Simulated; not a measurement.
## Molecular dynamics of RbGaH2

Input file:

```yaml
crystal:
  lattice:
    - [-7.528136, -4.528638, 0.0]
    - [7.528136, -4.528638, 0.0]
    - [0.0, 0.0, 9.642066]
  atoms:
    - { symbol: Rb, position: [0.23124326, 0.5873402, 0.11516481] }
    - { symbol: Rb, position: [0.04071896, 0.21579538, 0.64224129] }
    - { symbol: Rb, position: [0.87415993, 0.7385721, 0.35405976] }
    - { symbol: Rb, position: [0.8317487, 0.46275283, 0.86176585] }
    - { symbol: Ga, position: [0.1358923, 0.59373939, 0.5080408] }
    - { symbol: Ga, position: [0.1206165, 0.18762447, 0.02371945] }
    - { symbol: Ga, position: [0.96814103, 0.87239354, 0.96586059] }
    - { symbol: Ga, position: [0.83097773, 0.41630291, 0.50328142] }
    - { symbol: H, position: [0.26483648, 0.52010415, 0.45824919] }
    - { symbol: H, position: [1.02089742, 0.29375264, 0.98715897] }
    - { symbol: H, position: [0.08823711, 0.78232295, -0.0118575] }
    - { symbol: H, position: [0.73390859, 0.5242243, 0.58147026] }
    - { symbol: H, position: [0.0556123, 0.19575287, 0.17879103] }
    - { symbol: H, position: [0.13228628, 0.57730216, 0.68903735] }
    - { symbol: H, position: [0.67962279, 0.37464919, 0.36841913] }
    - { symbol: H, position: [0.90970803, 0.84369237, 0.79961857] }
    - { symbol: Rb, position: [0.68261037, 0.02385935, 0.20434893] }
    - { symbol: Rb, position: [0.48435904, 0.61493491, 0.70616675] }
    - { symbol: Rb, position: [0.38356897, 0.27877876, 0.30841324] }
    - { symbol: Rb, position: [0.33524191, 0.99199018, 0.7848089] }
    - { symbol: Ga, position: [0.6792534, 0.10632909, 0.57526375] }
    - { symbol: Ga, position: [0.64133873, 0.66715935, 0.04001279] }
    - { symbol: Ga, position: [0.4528663, 0.35319516, 0.97899032] }
    - { symbol: Ga, position: [0.33784705, 0.90816555, 0.43283358] }
    - { symbol: H, position: [0.75670295, 1.00646468, 0.4796765] }
    - { symbol: H, position: [0.55132055, 0.76205662, 0.94112164] }
    - { symbol: H, position: [0.54701464, 0.23845387, 0.06052919] }
    - { symbol: H, position: [0.22310571, 0.00779141, 0.4695643] }
    - { symbol: H, position: [0.56333989, 0.66874342, 0.21359757] }
    - { symbol: H, position: [0.66265984, -0.00591585, 0.71605453] }
    - { symbol: H, position: [0.34887988, 0.88963429, 0.26952528] }
    - { symbol: H, position: [0.47611885, 0.3543068, 0.81484853] }
basis:
  ecutwfc: 420.0
kpoints:
  mp_grid: { grid: [1, 1, 1] }
hamiltonian:
  xc: lda
scf:
  occupations: { method: fermi_dirac, width: 0.05 }
  lower_state_search: "off"
md:
  timestep: 0.5
  n_steps: 400
  ensemble: nvt_langevin
  temperature: 910.0
  initial_velocities: maxwell_boltzmann
  seed: 392934
  friction: 0.005
```

Launched with:

```bash
$ dft run input.yaml --threads 2 --pin off --max-ram 5120MiB --backend cpu --events-out ev --progress --plain --runs-dir out
```

It goes on from the last frame of an earlier run, with new velocities.

Output, in part (step lines):

```
md step     0: t =     0.00 fs  T =   881.6 K  F+E_penalty+E_count = -55275.11266361 eV  E_kin = 3.646425 eV  (9 SCF iters)
md step     1: t =     0.50 fs  T =   864.8 K  F+E_penalty+E_count = -55275.04032303 eV  E_kin = 3.577205 eV  (7 SCF iters)
md step     2: t =     1.00 fs  T =   853.7 K  F+E_penalty+E_count = -55274.95381936 eV  E_kin = 3.531042 eV  (7 SCF iters)
md step     3: t =     1.50 fs  T =   823.9 K  F+E_penalty+E_count = -55274.85793617 eV  E_kin = 3.407822 eV  (7 SCF iters)
md step     4: t =     2.00 fs  T =   820.9 K  F+E_penalty+E_count = -55274.76253565 eV  E_kin = 3.395448 eV  (7 SCF iters)
md step     5: t =     2.50 fs  T =   787.7 K  F+E_penalty+E_count = -55274.67644205 eV  E_kin = 3.258206 eV  (5 SCF iters)
md step     6: t =     3.00 fs  T =   773.4 K  F+E_penalty+E_count = -55274.60946991 eV  E_kin = 3.199201 eV  (5 SCF iters)
md step     7: t =     3.50 fs  T =   757.1 K  F+E_penalty+E_count = -55274.56585921 eV  E_kin = 3.131486 eV  (5 SCF iters)
[... lines left out ...]
```

The steps, from the saved trajectory:

```json
{"time (fs)": "0.0", "T (K)": "882", "potential energy less start (eV)": "0.000"}
{"time (fs)": "6.5", "T (K)": "841", "potential energy less start (eV)": "0.342"}
{"time (fs)": "13.0", "T (K)": "1016", "potential energy less start (eV)": "-0.053"}
{"time (fs)": "19.5", "T (K)": "1072", "potential energy less start (eV)": "0.012"}
{"time (fs)": "26.0", "T (K)": "883", "potential energy less start (eV)": "0.549"}
{"time (fs)": "32.5", "T (K)": "1111", "potential energy less start (eV)": "-0.053"}
{"time (fs)": "39.0", "T (K)": "1078", "potential energy less start (eV)": "-0.151"}
{"time (fs)": "45.5", "T (K)": "886", "potential energy less start (eV)": "0.667"}
{"time (fs)": "52.0", "T (K)": "1004", "potential energy less start (eV)": "-0.113"}
{"time (fs)": "58.5", "T (K)": "958", "potential energy less start (eV)": "0.031"}
{"time (fs)": "65.0", "T (K)": "937", "potential energy less start (eV)": "0.017"}
{"time (fs)": "71.5", "T (K)": "844", "potential energy less start (eV)": "0.373"}
{"time (fs)": "78.0", "T (K)": "905", "potential energy less start (eV)": "0.095"}
{"time (fs)": "84.5", "T (K)": "727", "potential energy less start (eV)": "0.587"}
{"time (fs)": "91.0", "T (K)": "781", "potential energy less start (eV)": "0.385"}
{"time (fs)": "97.5", "T (K)": "793", "potential energy less start (eV)": "0.031"}
{"time (fs)": "104.0", "T (K)": "763", "potential energy less start (eV)": "0.197"}
{"time (fs)": "110.5", "T (K)": "665", "potential energy less start (eV)": "0.715"}
{"time (fs)": "117.0", "T (K)": "786", "potential energy less start (eV)": "0.290"}
{"time (fs)": "123.5", "T (K)": "857", "potential energy less start (eV)": "-0.143"}
{"time (fs)": "130.0", "T (K)": "806", "potential energy less start (eV)": "0.335"}
{"time (fs)": "136.5", "T (K)": "902", "potential energy less start (eV)": "0.041"}
{"time (fs)": "143.0", "T (K)": "924", "potential energy less start (eV)": "0.184"}
{"time (fs)": "149.5", "T (K)": "930", "potential energy less start (eV)": "0.058"}
{"time (fs)": "156.0", "T (K)": "859", "potential energy less start (eV)": "0.008"}
{"time (fs)": "162.5", "T (K)": "903", "potential energy less start (eV)": "-0.368"}
{"time (fs)": "169.0", "T (K)": "821", "potential energy less start (eV)": "-0.107"}
{"time (fs)": "175.5", "T (K)": "772", "potential energy less start (eV)": "0.022"}
{"time (fs)": "182.0", "T (K)": "761", "potential energy less start (eV)": "0.277"}
{"time (fs)": "188.5", "T (K)": "912", "potential energy less start (eV)": "-0.006"}
{"time (fs)": "195.0", "T (K)": "897", "potential energy less start (eV)": "0.088"}
```

All steps were run. A run of 0.2 ps of so small a system gives no equilibrium averages. Limits of this set-up: coarse k mesh.

Mean squared displacements from the first frame to the last, about the centre of mass: Rb 0.56 Å², Ga 0.29 Å², H 0.57 Å².

Last frame:

```xyz
32
Lattice="-7.5281 -4.5286 0.0000 7.5281 -4.5286 0.0000 0.0000 0.0000 9.6421" Properties=species:S:1:pos:R:3
Rb 2.688 -3.533 1.669
Rb 0.536 -1.849 6.249
Rb -0.994 -7.660 3.546
Rb -2.693 -5.822 7.982
Ga 3.461 -3.188 5.468
Ga 0.193 -1.180 0.067
Ga -0.858 -8.013 9.613
Ga -3.363 -5.642 4.602
H 1.800 -3.579 5.079
H -5.826 -5.654 9.135
H 5.007 -3.494 0.222
H -1.769 -5.815 4.838
H 0.742 -1.680 1.699
H 3.058 -3.062 7.322
H -3.121 -5.930 2.977
H -0.719 -7.873 7.902
Rb -4.992 -3.821 1.597
Rb 0.993 -6.012 6.136
Rb -1.248 -3.541 2.939
Rb 4.830 -5.500 8.203
Ga -3.916 -3.195 4.873
Ga 0.489 -5.601 0.353
Ga -0.653 -3.467 9.336
Ga 4.432 -5.419 4.440
H 2.382 -7.855 4.072
H 2.001 -5.956 9.591
H -2.108 -3.691 0.320
H -1.546 -0.948 5.082
H 0.550 -5.451 2.045
H -4.367 -3.449 6.473
H 4.900 -4.983 2.966
H -0.700 -3.544 7.739
```

Run time: 12 min on 2 threads of Arm Neoverse V2 (shared host), peak memory 0.59 GiB.
